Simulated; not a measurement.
# LuTi6: a trial structure relaxed, part 2 of 3

Where does this trial cell of LuTi6 go when cell and atoms are let free?

DFT PBE, scalar-relativistic, plane waves, PAW. Earlier steps stand in the parts before.

## 3. Rough relaxation on the coarse mesh

input.yaml

```yaml
crystal:
  lattice:
    - [4.63821442, 0.0, 0.0]
    - [0.0, 4.63821442, 0.0]
    - [0.0, 0.0, 4.63821442]
  atoms:
    - { symbol: Lu, position: [0.5, 0.5, 0.5] }
    - { symbol: Ti, position: [0.0, 0.0, 0.69929504] }
    - { symbol: Ti, position: [0.0, 0.0, 0.30070496] }
    - { symbol: Ti, position: [0.0, 0.69929504, 0.0] }
    - { symbol: Ti, position: [0.0, 0.30070496, 0.0] }
    - { symbol: Ti, position: [0.30070496, 0.0, 0.0] }
    - { symbol: Ti, position: [0.69929504, 0.0, 0.0] }
basis:
  ecutwfc: 420
kpoints:
  mp_grid: { grid: [4, 4, 4] }
hamiltonian:
  xc: pbe
scf:
  occupations: { method: gaussian, width: 0.1 }
  lower_state_search: "off"
output:
  forces: true
  stress: true
  eigenvalues: true
relax:
  adjacent_minimum: "off"
  f_tol: 0.04
  max_steps: 70
  cell: { stress_tol: 0.4 }
```

On the command line:

```bash
dft run input.yaml --threads 1 --pin off --max-ram 2048MiB --backend cpu --events-out ev --progress --plain --runs-dir out
```

Standard output:

```text
Warning: RAYON_NUM_THREADS=1 ignored (pool sized by the plan → 1); use --threads N
Engine: dft, aarch64-unknown-linux-gnu
Pseudopotentials: kind: paw
Pseudopotential: Lu, paw, valence charge 25, recommended cutoff 420 eV (normal), Lu.paw
Pseudopotential: Ti, paw, valence charge 12, recommended cutoff 420 eV (normal), Ti.paw
Functional definition: PBE
  parameter kappa = 0.804
  parameter beta = 0.06672455060314922
  exchange = pbe_x(kappa = kappa, mu = beta*pi^2/3)
  correlation = pbe_c(beta = beta)
Crystal: 7 atoms, lattice volume = 99.782 Å³
Basis set: ecut = 420 eV, 1935 PW (Γ), exchange–correlation on 64×64×64 points (8 copies of the dense FFT grid, shifted against one another)
Bands: 59, of which v1, the nominal top of the filled ones, is band 49 counted from 1 (48 counted from 0)
Symmetry: 48 space group operations
Space group: Pm-3m (ITA 221), of the structure as read, at distance tolerance 4.6e-5 Å
k-points: 10 of 64
Non-local potential: Lu, projectors of the file, l = 0: 3, l = 1: 2, l = 2: 2, l = 3: 3
Non-local potential: Ti, projectors of the file, l = 0: 3, l = 1: 2, l = 2: 3, l = 3: 1
PAW form: soft (Blöchl's): semilocal exchange-correlation on the pseudo side does not see the compensation charge
PAW one-centre angular grid: Lu, 590 points (default); XC on 64 Gauss nodes
PAW one-centre angular grid: Ti, 590 points (default); XC on 64 Gauss nodes
Initial density: superposition of atomic densities (neutral atoms: chi_scale 0, normalization atom), corrected by the library's trained network
Initial wavefunctions: pseudopotential atomic-orbital guess
Functional: x = pbe(κ = 0.804, μ = 0.2195149727645171), c = pbe(β = 0.06672455060314922)
SCF iter   1: F=—  HF=-29698.762952 eV  |F-HF|=—  |Δ(HF+E_count)|=         —  Δρ=3.91e-2  dr2=1.50e0  ethr=1.77e-3  ⟨swp⟩=6.9  Hψ=2555  notcnv=0
preconditioner: auto → Kerker (q_TF=auto, 2.715 Å⁻¹)  [metal: Δε(μ)=0.075 eV  Ē_g=4.974 eV  σ=0.100 eV  W_gap=0.40  n_scr=32 (ndim 8)  ℏωp=23.8 eV  f_vac=0.000  D(μ)=9.42/eV (n_scr^D=122)]
SCF iter   2: F=—  HF=-29698.551599 eV  |F-HF|=—  |Δ(HF+E_count)|=   2.11e-1  Δρ=2.30e-2  dr2=5.62e-1  ethr=1.54e-3  ⟨swp⟩=2.6  Hψ=819  notcnv=0  defer=22
SCF iter   3: F=—  HF=-29698.590100 eV  |F-HF|=—  |Δ(HF+E_count)|=   3.85e-2  Δρ=9.90e-3  dr2=1.11e-1  ethr=5.79e-4  ⟨swp⟩=2.9  Hψ=1141  notcnv=0  defer=22
SCF iter   4: F=—  HF=-29698.449988 eV  |F-HF|=—  |Δ(HF+E_count)|=   1.40e-1  Δρ=4.04e-3  dr2=2.03e-2  ethr=1.15e-4  ⟨swp⟩=3.0  Hψ=1674  notcnv=0  defer=23
SCF iter   5: F=—  HF=-29698.447642 eV  |F-HF|=—  |Δ(HF+E_count)|=   2.35e-3  Δρ=1.57e-3  dr2=2.40e-3  ethr=2.09e-5  ⟨swp⟩=2.1  Hψ=1141  notcnv=0  defer=24
SCF iter   6: F=—  HF=-29698.447138 eV  |F-HF|=—  |Δ(HF+E_count)|=   5.03e-4  Δρ=3.08e-4  dr2=9.96e-5  ethr=2.47e-6  ⟨swp⟩=2.2  Hψ=1034  notcnv=0  defer=24
SCF iter   7: F=—  HF=-29698.446119 eV  |F-HF|=—  |Δ(HF+E_count)|=   1.02e-3  Δρ=1.04e-4  dr2=1.90e-5  ethr=1.03e-7  ⟨swp⟩=3.1  Hψ=1225  notcnv=0  defer=24
SCF iter   8: F=—  HF=-29698.446101 eV  |F-HF|=—  |Δ(HF+E_count)|=   1.76e-5  Δρ=3.01e-5  dr2=1.21e-6  ethr=1.95e-8  ⟨swp⟩=3.0  Hψ=1201  notcnv=0  defer=24
SCF iter   9: F=—  HF=-29698.446101 eV  |F-HF|=—  |Δ(HF+E_count)|=   4.35e-7  Δρ=1.23e-5  dr2=1.84e-7  ethr=1.25e-9  ⟨swp⟩=2.7  Hψ=1056  notcnv=0  defer=24
SCF iter  10: F=-29698.446101 eV  HF=-29698.446101 eV  |F-HF|=4.47e-9  |Δ(HF+E_count)|=   1.69e-8  Δρ=3.08e-6  dr2=8.60e-9  ethr=1.03e-10  ⟨swp⟩=14.3  Hψ=3486  notcnv=0
SCF 1 converged in 10 iterations: F = -29698.446101 eV  dr2 = 8.60e-9
relax step   1: F+E_penalty+E_count = -29698.44610081 eV  Δ(F+E_penalty+E_count) = +0.000e0 eV  max|allowed force component| = 1.061e1 eV/Å  Δτ_max = 0.0000 Å  P = +103.497 GPa  Ω = 99.782 Å³  (10 SCF iters, dr2 threshold 1.00e-7 eV, accepted)
Crystal: 7 atoms, lattice volume = 115.258 Å³
Basis set: ecut = 420 eV, 2301 PW (Γ), exchange–correlation on 64×64×64 points (8 copies of the dense FFT grid, shifted against one another)
Initial density: handed on by an earlier stage of this run
Initial wavefunctions: those handed on with the density
SCF iter   1: F=—  HF=-29710.085467 eV  |F-HF|=—  |Δ(HF+E_count)|=         —  Δρ=6.24e-2  dr2=1.63e1  ethr=3.10e-3  ⟨swp⟩=12.7  Hψ=3199  notcnv=0
preconditioner: auto → Kerker (q_TF=auto, 2.651 Å⁻¹)  [metal: Δε(μ)=0.029 eV  Ē_g=4.941 eV  σ=0.100 eV  W_gap=0.16  n_scr=32 (ndim 8)  ℏωp=22.1 eV  f_vac=0.000  D(μ)=10.04/eV (n_scr^D=122)]
SCF iter   2: F=—  HF=-29708.695920 eV  |F-HF|=—  |Δ(HF+E_count)|=    1.39e0  Δρ=3.56e-2  dr2=5.96e0  ethr=3.10e-3  ⟨swp⟩=4.2  Hψ=1284  notcnv=0  defer=25
SCF iter   3: F=—  HF=-29707.939636 eV  |F-HF|=—  |Δ(HF+E_count)|=   7.56e-1  Δρ=7.46e-3  dr2=1.68e-1  ethr=3.10e-3  ⟨swp⟩=4.6  Hψ=1107  notcnv=0  defer=25
SCF iter   4: F=—  HF=-29707.857528 eV  |F-HF|=—  |Δ(HF+E_count)|=   8.21e-2  Δρ=5.84e-3  dr2=4.80e-2  ethr=1.73e-4  ⟨swp⟩=3.7  Hψ=1592  notcnv=0  defer=23
SCF iter   5: F=—  HF=-29707.847557 eV  |F-HF|=—  |Δ(HF+E_count)|=   9.97e-3  Δρ=1.90e-3  dr2=7.22e-3  ethr=4.94e-5  ⟨swp⟩=3.1  Hψ=1383  notcnv=0  defer=23
SCF iter   6: F=—  HF=-29707.846688 eV  |F-HF|=—  |Δ(HF+E_count)|=   8.69e-4  Δρ=8.22e-4  dr2=1.21e-3  ethr=7.44e-6  ⟨swp⟩=2.5  Hψ=1082  notcnv=0  defer=23
SCF iter   7: F=—  HF=-29707.846547 eV  |F-HF|=—  |Δ(HF+E_count)|=   1.40e-4  Δρ=2.58e-4  dr2=8.97e-5  ethr=1.25e-6  ⟨swp⟩=3.1  Hψ=1310  notcnv=0  defer=23
SCF iter   8: F=—  HF=-29707.846161 eV  |F-HF|=—  |Δ(HF+E_count)|=   3.87e-4  Δρ=1.15e-4  dr2=7.87e-6  ethr=9.24e-8  ⟨swp⟩=3.0  Hψ=1363  notcnv=0  defer=23
SCF iter   9: F=—  HF=-29707.846158 eV  |F-HF|=—  |Δ(HF+E_count)|=   2.89e-6  Δρ=4.19e-5  dr2=1.81e-6  ethr=8.12e-9  ⟨swp⟩=3.3  Hψ=1341  notcnv=0  defer=23
SCF iter  10: F=-29707.846158 eV  HF=-29707.846158 eV  |F-HF|=1.29e-7  |Δ(HF+E_count)|=   8.08e-8  Δρ=1.45e-5  dr2=1.93e-7  ethr=7.22e-10  ⟨swp⟩=17.5  Hψ=4198  notcnv=0
SCF 2 converged in 10 iterations: F = -29707.846158 eV  dr2 = 1.93e-7
relax step   2: F+E_penalty+E_count = -29707.84615773 eV  Δ(F+E_penalty+E_count) = -9.400e0 eV  max|allowed force component| = 5.772e0 eV/Å  Δτ_max = 0.0381 Å  P = +58.899 GPa  Ω = 115.258 Å³  energy of the carried Pulay correction = -1.999e-2 eV  (10 SCF iters, dr2 threshold 7.00e-7 eV, accepted)
Crystal: 7 atoms, lattice volume = 132.202 Å³
Basis set: ecut = 420 eV, 2553 PW (Γ), exchange–correlation on 64×64×64 points (8 copies of the dense FFT grid, shifted against one another)
SCF iter   1: F=—  HF=-29714.883522 eV  |F-HF|=—  |Δ(HF+E_count)|=         —  Δρ=4.16e-2  dr2=8.92e0  ethr=3.10e-3  ⟨swp⟩=12.2  Hψ=3319  notcnv=0
preconditioner: auto → Resta (q_TF=auto, 2.591 Å⁻¹)  ε∞=21.2  [insulator: Δε(μ)=0.101 eV  Ē_g=4.600 eV  σ=0.100 eV  W_gap=0.52  n_scr=32 (ndim 8)  ℏωp=20.7 eV  f_vac=0.000  D(μ)=7.77/eV (n_scr^D=80)  ε∞_Penn≈21.2]
SCF iter   2: F=—  HF=-29713.976208 eV  |F-HF|=—  |Δ(HF+E_count)|=   9.07e-1  Δρ=2.35e-2  dr2=3.14e0  ethr=3.10e-3  ⟨swp⟩=3.9  Hψ=1089  notcnv=0  defer=18
preconditioner: auto → Kerker (q_TF=auto, 2.591 Å⁻¹)  [metal: Δε(μ)=0.077 eV  Ē_g=4.401 eV  σ=0.100 eV  W_gap=0.41  n_scr=32 (ndim 8)  ℏωp=20.7 eV  f_vac=0.000  D(μ)=6.80/eV (n_scr^D=80)]
SCF iter   3: F=—  HF=-29713.617079 eV  |F-HF|=—  |Δ(HF+E_count)|=   3.59e-1  Δρ=5.64e-3  dr2=4.15e-2  ethr=3.10e-3  ⟨swp⟩=4.3  Hψ=1177  notcnv=0  defer=22
SCF iter   4: F=—  HF=-29713.540517 eV  |F-HF|=—  |Δ(HF+E_count)|=   7.66e-2  Δρ=4.56e-3  dr2=2.77e-2  ethr=4.28e-5  ⟨swp⟩=3.4  Hψ=1750  notcnv=0  defer=22
SCF iter   5: F=—  HF=-29713.536564 eV  |F-HF|=—  |Δ(HF+E_count)|=   3.95e-3  Δρ=1.77e-3  dr2=9.41e-3  ethr=2.85e-5  ⟨swp⟩=2.4  Hψ=1271  notcnv=0  defer=22
SCF iter   6: F=—  HF=-29713.535045 eV  |F-HF|=—  |Δ(HF+E_count)|=   1.52e-3  Δρ=5.20e-4  dr2=8.38e-4  ethr=9.71e-6  ⟨swp⟩=2.9  Hψ=1266  notcnv=0  defer=22
SCF iter   7: F=—  HF=-29713.534977 eV  |F-HF|=—  |Δ(HF+E_count)|=   6.77e-5  Δρ=2.06e-4  dr2=1.34e-4  ethr=8.64e-7  ⟨swp⟩=2.9  Hψ=1123  notcnv=0  defer=22
SCF iter   8: F=—  HF=-29713.534477 eV  |F-HF|=—  |Δ(HF+E_count)|=   5.00e-4  Δρ=7.01e-5  dr2=6.04e-6  ethr=1.38e-7  ⟨swp⟩=3.0  Hψ=1230  notcnv=0  defer=22
SCF iter   9: F=-29713.534476 eV  HF=-29713.534476 eV  |F-HF|=2.81e-7  |Δ(HF+E_count)|=   1.12e-6  Δρ=1.60e-5  dr2=5.15e-7  ethr=7.22e-10  ⟨swp⟩=14.7  Hψ=4803  notcnv=0
SCF 3 converged in 9 iterations: F = -29713.534476 eV  dr2 = 5.15e-7
relax step   3: F+E_penalty+E_count = -29713.53447606 eV  Δ(F+E_penalty+E_count) = -5.688e0 eV  max|allowed force component| = 1.802e0 eV/Å  Δτ_max = 0.0457 Å  P = +31.081 GPa  Ω = 132.202 Å³  energy of the carried Pulay correction = -3.885e-2 eV  (9 SCF iters, dr2 threshold 7.00e-7 eV, accepted)
[... from here on, the SCF cycles and remarks between the steps are left out ...]
relax step   4: F+E_penalty+E_count = -29715.71191410 eV  Δ(F+E_penalty+E_count) = -2.177e0 eV  max|allowed force component| = 2.314e0 eV/Å  Δτ_max = 0.0177 Å  P = +12.075 GPa  Ω = 151.091 Å³  energy of the carried Pulay correction = -5.693e-2 eV  (10 SCF iters, dr2 threshold 7.00e-7 eV, accepted)
relax step   5: F+E_penalty+E_count = -29716.53248635 eV  Δ(F+E_penalty+E_count) = -8.206e-1 eV  max|allowed force component| = 1.197e0 eV/Å  Δτ_max = 0.0246 Å  P = +1.440 GPa  Ω = 164.246 Å³  energy of the carried Pulay correction = -6.805e-2 eV  (9 SCF iters, dr2 threshold 7.00e-7 eV, accepted)
relax step   6: F+E_penalty+E_count = -29716.69301411 eV  Δ(F+E_penalty+E_count) = -1.605e-1 eV  max|allowed force component| = 2.424e-1 eV/Å  Δτ_max = 0.0301 Å  P = -0.776 GPa  Ω = 166.991 Å³  energy of the carried Pulay correction = -7.023e-2 eV  (8 SCF iters, dr2 threshold 7.00e-7 eV, accepted)
relax step   7: F+E_penalty+E_count = -29716.69995691 eV  Δ(F+E_penalty+E_count) = -6.943e-3 eV  max|allowed force component| = 7.447e-2 eV/Å  Δτ_max = 0.0067 Å  P = +0.550 GPa  Ω = 165.352 Å³  energy of the carried Pulay correction = -6.893e-2 eV  (7 SCF iters, dr2 threshold 7.00e-7 eV, accepted)
relax step   8: F+E_penalty+E_count = -29716.70080207 eV  Δ(F+E_penalty+E_count) = -8.452e-4 eV  max|allowed force component| = 3.403e-3 eV/Å  Δτ_max = 0.0013 Å  P = -0.085 GPa  Ω = 166.158 Å³  energy of the carried Pulay correction = -6.957e-2 eV  (6 SCF iters, dr2 threshold 7.00e-7 eV, accepted)
relax step   9: F+E_penalty+E_count = -29717.45343489 eV  Δ(F+E_penalty+E_count) = -7.526e-1 eV  max|allowed force component| = 1.239e-1 eV/Å  Δτ_max = 0.0000 Å  P = +6.972 GPa  Ω = 166.158 Å³  stress off target by 6.97e0 GPa  SCF on the basis re-selected at this cell (its energy is not comparable with the rows above)  (8 SCF iters)
relax step  10: F+E_penalty+E_count = -29717.77363770 eV  Δ(F+E_penalty+E_count) = -3.202e-1 eV  max|allowed force component| = 1.437e-1 eV/Å  Δτ_max = 0.0024 Å  P = +3.068 GPa  Ω = 176.725 Å³  energy of the carried Pulay correction = -3.157e-3 eV  (10 SCF iters, dr2 threshold 7.00e-7 eV, accepted)
relax step  11: F+E_penalty+E_count = -29717.86502427 eV  Δ(F+E_penalty+E_count) = -9.139e-2 eV  max|allowed force component| = 6.050e-2 eV/Å  Δτ_max = 0.0017 Å  P = +0.320 GPa  Ω = 185.914 Å³  energy of the carried Pulay correction = -7.472e-3 eV  (9 SCF iters, dr2 threshold 7.00e-7 eV, accepted)
relax step  12: F+E_penalty+E_count = -29717.86614241 eV  Δ(F+E_penalty+E_count) = -1.118e-3 eV  max|allowed force component| = 2.851e-2 eV/Å  Δτ_max = 0.0015 Å  P = +0.026 GPa  Ω = 187.041 Å³  energy of the carried Pulay correction = -8.035e-3 eV  (7 SCF iters, dr2 threshold 2.29e-7 eV, accepted)
iter 1 solved again at ethr=4.09e-7 eV; its pass at ethr=3.10e-3 eV (dr2=3.97e-4 eV) is discarded
SCF iter   1: F=—  HF=-29717.870167 eV  |F-HF|=—  |Δ(HF+E_count)|=         —  Δρ=3.80e-4  dr2=8.85e-6  ethr=4.09e-7  ⟨swp⟩=4.0  Hψ=4585  notcnv=0
preconditioner: auto → Kerker (q_TF=auto, 2.445 Å⁻¹)  [metal: Δε(μ)=0.023 eV  Ē_g=3.951 eV  σ=0.100 eV  W_gap=0.13  n_scr=32 (ndim 8)  ℏωp=17.4 eV  f_vac=0.000  D(μ)=18.28/eV (n_scr^D=250)]
SCF iter   2: F=—  HF=-29717.870274 eV  |F-HF|=—  |Δ(HF+E_count)|=   1.07e-4  Δρ=1.97e-4  dr2=4.67e-6  ethr=9.12e-9  ⟨swp⟩=3.0  Hψ=1223  notcnv=0
SCF iter   3: F=—  HF=-29717.870509 eV  |F-HF|=—  |Δ(HF+E_count)|=   2.35e-4  Δρ=1.27e-4  dr2=1.20e-6  ethr=4.81e-9  ⟨swp⟩=2.9  Hψ=1242  notcnv=0
SCF iter   4: F=—  HF=-29717.870676 eV  |F-HF|=—  |Δ(HF+E_count)|=   1.67e-4  Δρ=2.66e-5  dr2=9.61e-8  ethr=1.24e-9  ⟨swp⟩=2.0  Hψ=1066  notcnv=0
SCF iter   5: F=—  HF=-29717.870683 eV  |F-HF|=—  |Δ(HF+E_count)|=   7.01e-6  Δρ=5.03e-6  dr2=1.72e-8  ethr=9.90e-11  ⟨swp⟩=2.8  Hψ=1061  notcnv=0
SCF iter   6: F=-29717.870683 eV  HF=-29717.870683 eV  |F-HF|=6.44e-10  |Δ(HF+E_count)|=   2.09e-7  Δρ=9.40e-7  dr2=2.90e-9  ethr=4.62e-12  ⟨swp⟩=9.1  Hψ=3050  notcnv=0
SCF 13 converged in 6 iterations: F = -29717.870683 eV  dr2 = 2.90e-9
relax step  13: F+E_penalty+E_count = -29717.87068295 eV  Δ(F+E_penalty+E_count) = -4.541e-3 eV  max|allowed force component| = 2.895e-2 eV/Å  Δτ_max = 0.0000 Å  P = -0.000 GPa  Ω = 187.041 Å³  stress off target by 2.89e-4 GPa  SCF on the basis re-selected at this cell (its energy is not comparable with the rows above)  (6 SCF iters)
basis re-selected at this cell: Δ(F+E_penalty+E_count) = -4.541e-3 eV, ΔP = -0.026 GPa vs the last step (what re-selecting the basis moved, of the pressure what is left beyond the Pulay correction that the steps carried, after the strain that the cell walked since its last selection, with what the two solves' SCF thresholds leave and, on support functions, any second-order correction that the steps lacked; it is no measure of the basis error at this ecutwfc). This SCF's stress stands 2.89e-4 GPa from its target on what of the cell is left free (relax.cell.stress_tol is 4.00e-1 GPa) and its largest allowed force component is 2.90e-2 eV/Å (relax.f_tol is 4.00e-2 eV/Å): within both
SCF converged after 6 iterations
Free energy (F): -29717.870683 eV
Harris-Foulkes:  -29717.870683 eV  (|F-HF|=6.44e-10)
Internal energy: -29717.779308 eV  (E = F + TS)
E sigma→0 (E₀):  -29717.824995 eV
Entropy (-TS):   -0.091375 eV (-13.054 meV/atom)
Fermi energy:    8.441957 eV
--- Per-component energies (eV) ---
  E_band       = -1438.161733
  E_kinetic    = 2068.644984
  E_local      = -15414.443702  (includes V_loc(G=0)·N_el)
  E_nonlocal   = 650.157243
  E_hartree    = 6467.161633
  E_xc         = -795.673661
  E_vxc        = -980.309187  (∫ρ·V_xc dr)
  E_paw        = -13675.581583  (= ΣΔE_a)
  E_vpaw       = -696.539230  (= ΣTr[D̂ρ^β])
  E_aug_tail   = 0.000804  (compensation charges beyond the density's cutoff)
  E_ewald      = -9018.045025
  E_smearing   = -0.091375  (= −TS)
  E_closure    = 0.000000  (closes the sum)
  Σ components = -29717.870683   (vs F -29717.870683, Δ=0.00e0)
--- Forces (eV/Å), atoms counted from 1 ---
  atom   1  Lu     0.00000000     0.00000000     0.00000000
  atom   2  Ti    -0.00000000     0.00000000     0.02895321
  atom   3  Ti     0.00000000    -0.00000000    -0.02895321
  atom   4  Ti    -0.00000000     0.02895321     0.00000000
  atom   5  Ti     0.00000000    -0.02895321    -0.00000000
  atom   6  Ti    -0.02895321     0.00000000    -0.00000000
  atom   7  Ti     0.02895321    -0.00000000     0.00000000
  max |Σ_I F_I| component: 4.18e-17 eV/Å
--- Stress (GPa, compression-positive) ---
       -0.000289       0.000000       0.000000
        0.000000      -0.000289      -0.000000
        0.000000      -0.000000      -0.000289
  P = ⅓ Tr σ = -0.0003 GPa (-0.003 kbar)
--- Band table (eV; the first three rows and the last of 10) ---
  k-point 0: bands = ["-49.3231", "-48.3319", "-48.1759", "-48.1759", "-47.3128", "-47.3128", "-47.3128", "-26.1876", "-25.5511", "-25.5511", "-24.4467", "-24.4467", "-24.4467", "-24.3221", "-24.3221", "-24.3221", "-24.0484", "-24.0484", "-24.0484", "-23.5960", "-23.5960", "-23.5960", "-22.4862", "-22.4862", "-22.4862", "-19.8676", "-19.8676", "-19.8676", "2.0063", "2.0063", "2.0063", "2.0100", "2.0100", "2.0100", "2.0157", "3.9372", "5.1185", "6.8605", "6.8605", "6.8605", "7.1268", "7.1268", "7.9971", "7.9971", "7.9971", "8.1221", "8.1221", "8.1221", "8.6177", "8.6177", "8.6177", "8.7060", "9.5560", "9.5560", "10.2262", "10.2262", "10.2262", "10.2904", "10.4102"]
  k-point 1: bands = ["-49.3231", "-48.3143", "-48.1965", "-48.1759", "-47.3128", "-47.3128", "-47.3099", "-26.1198", "-25.6518", "-25.5511", "-24.4460", "-24.4460", "-24.4078", "-24.3621", "-24.3621", "-24.3221", "-24.0484", "-23.9618", "-23.9618", "-23.6477", "-23.6477", "-23.5959", "-22.4946", "-22.4818", "-22.4818", "-19.8678", "-19.8676", "-19.8676", "2.0060", "2.0064", "2.0064", "2.0099", "2.0101", "2.0101", "2.0157", "4.2618", "5.3290", "6.5947", "6.8391", "6.9740", "6.9740", "7.3997", "7.7087", "7.7087", "7.8759", "8.0712", "8.0752", "8.2405", "8.2405", "8.5778", "8.5778", "8.8267", "9.2807", "9.3266", "9.6752", "10.0840", "10.0840", "10.4188", "10.5703"]
  k-point 2: bands = ["-49.3231", "-48.2863", "-48.2274", "-48.1759", "-47.3128", "-47.3128", "-47.3069", "-26.0052", "-25.7962", "-25.5511", "-24.4446", "-24.4446", "-24.3926", "-24.3926", "-24.3718", "-24.3222", "-24.0484", "-23.8396", "-23.8396", "-23.7451", "-23.7451", "-23.5959", "-22.5032", "-22.4775", "-22.4775", "-19.8680", "-19.8676", "-19.8676", "2.0057", "2.0065", "2.0065", "2.0098", "2.0102", "2.0102", "2.0157", "4.9377", "5.3683", "5.9720", "6.5582", "7.2803", "7.2803", "7.2965", "7.2965", "7.7825", "7.8545", "8.0942", "8.2902", "8.3216", "8.3216", "8.3519", "8.5126", "8.5126", "8.9170", "8.9415", "9.6240", "10.0765", "10.0765", "10.4434", "10.7814"]
  k-point 9: bands = ["-49.3231", "-48.2274", "-48.2274", "-48.2274", "-47.4355", "-47.2523", "-47.2523", "-25.7867", "-25.7867", "-25.7867", "-24.5803", "-24.5803", "-24.5803", "-24.1548", "-24.1548", "-24.1548", "-23.8394", "-23.8394", "-23.8394", "-23.7735", "-23.7735", "-23.7735", "-23.0411", "-22.2780", "-22.2780", "-19.8679", "-19.8679", "-19.8679", "2.0062", "2.0062", "2.0062", "2.0104", "2.0104", "2.0104", "2.0153", "6.2537", "6.6059", "6.6059", "6.6059", "6.8118", "6.8581", "6.8581", "6.8581", "8.1143", "8.1143", "8.1143", "8.2533", "8.2533", "8.2533", "8.8173", "8.8485", "8.8485", "8.8485", "8.9626", "8.9626", "8.9626", "9.5533", "9.5533", "9.9119"]
--- Relaxed structure (11 steps of the walk, 11 accepted, 2 SCFs on fresh bases) ---
  F+E_penalty+E_count = -29717.87068295 eV   max|allowed force component| = 2.895e-2 eV/Å   (the final SCF, on the basis selected at the relaxed cell)
  cell:  # Å, volume = 187.0411 Å³
    - [5.718898302295781, 4.33334237487128e-33, -1.3481509610710646e-33]
    - [3.8197610563680175e-33, 5.718898302295781, 6.4197664812907865e-34]
    - [-2.118522938825959e-33, 1.2839532962581572e-34, 5.718898302295781]
  atoms:
    - { symbol: Lu, position: [0.49999999999999994, 0.49999999999999994, 0.49999999999999994] }
    - { symbol: Ti, position: [4.6750843074888185e-20, -4.942231982202404e-19, 0.6722620538975362] }
    - { symbol: Ti, position: [4.67508430748883e-20, -4.942231982202404e-19, 0.3277379461024638] }
    - { symbol: Ti, position: [4.6750843074888077e-20, 0.6722620538975362, -7.480134891982018e-19] }
    - { symbol: Ti, position: [4.675084307488819e-20, 0.3277379461024638, -7.480134891982019e-19] }
    - { symbol: Ti, position: [0.3277379461024638, -4.942231982202407e-19, -7.480134891982019e-19] }
    - { symbol: Ti, position: [0.6722620538975362, -4.942231982202407e-19, -7.480134891982019e-19] }
```

It took 1.8 min on 1 thread of Arm Neoverse V2, shared host; peak memory 0.46 GiB.

Relaxation path:

```csv
step,energy from step 1 (eV/cell),largest force component (eV/Å),pressure (GPa),volume (Å³)
1,0.0000,10.6097,103.50,99.78
2,-9.4001,5.7718,58.90,115.26
3,-15.0884,1.8018,31.08,132.20
4,-17.2658,2.3140,12.08,151.09
5,-18.0864,1.1966,1.44,164.25
6,-18.2469,0.2424,-0.78,166.99
7,-18.2539,0.0745,0.55,165.35
8,-18.2547,0.0034,-0.08,166.16
9,-19.0073,0.1239,6.97,166.16
10,-19.3275,0.1437,3.07,176.73
11,-19.4189,0.0605,0.32,185.91
12,-19.4200,0.0285,0.03,187.04
13,-19.4246,0.0290,0.00,187.04
```

Step 1 is the start. Steps 9, 13 each repeat the geometry before them on a plane-wave basis chosen anew, so the energy can jump there without any move.

|  | before | after | change |
| --- | --- | --- | --- |
| a (Å) | 4.638 | 5.719 | +23.3 % |
| b (Å) | 4.638 | 5.719 | +23.3 % |
| c (Å) | 4.638 | 5.719 | +23.3 % |
| volume (Å³/atom) | 14.25 | 26.72 | +87.4 % |
| shortest distance (Å) | 1.849 | 1.970 | +6.6 % |
| space group (0.01 Å) | Pm-3m | Pm-3m | same |

The run keeps the 48 symmetry operations of the start, so it could not have lowered the symmetry.

(Continued in part 3 of 3.)
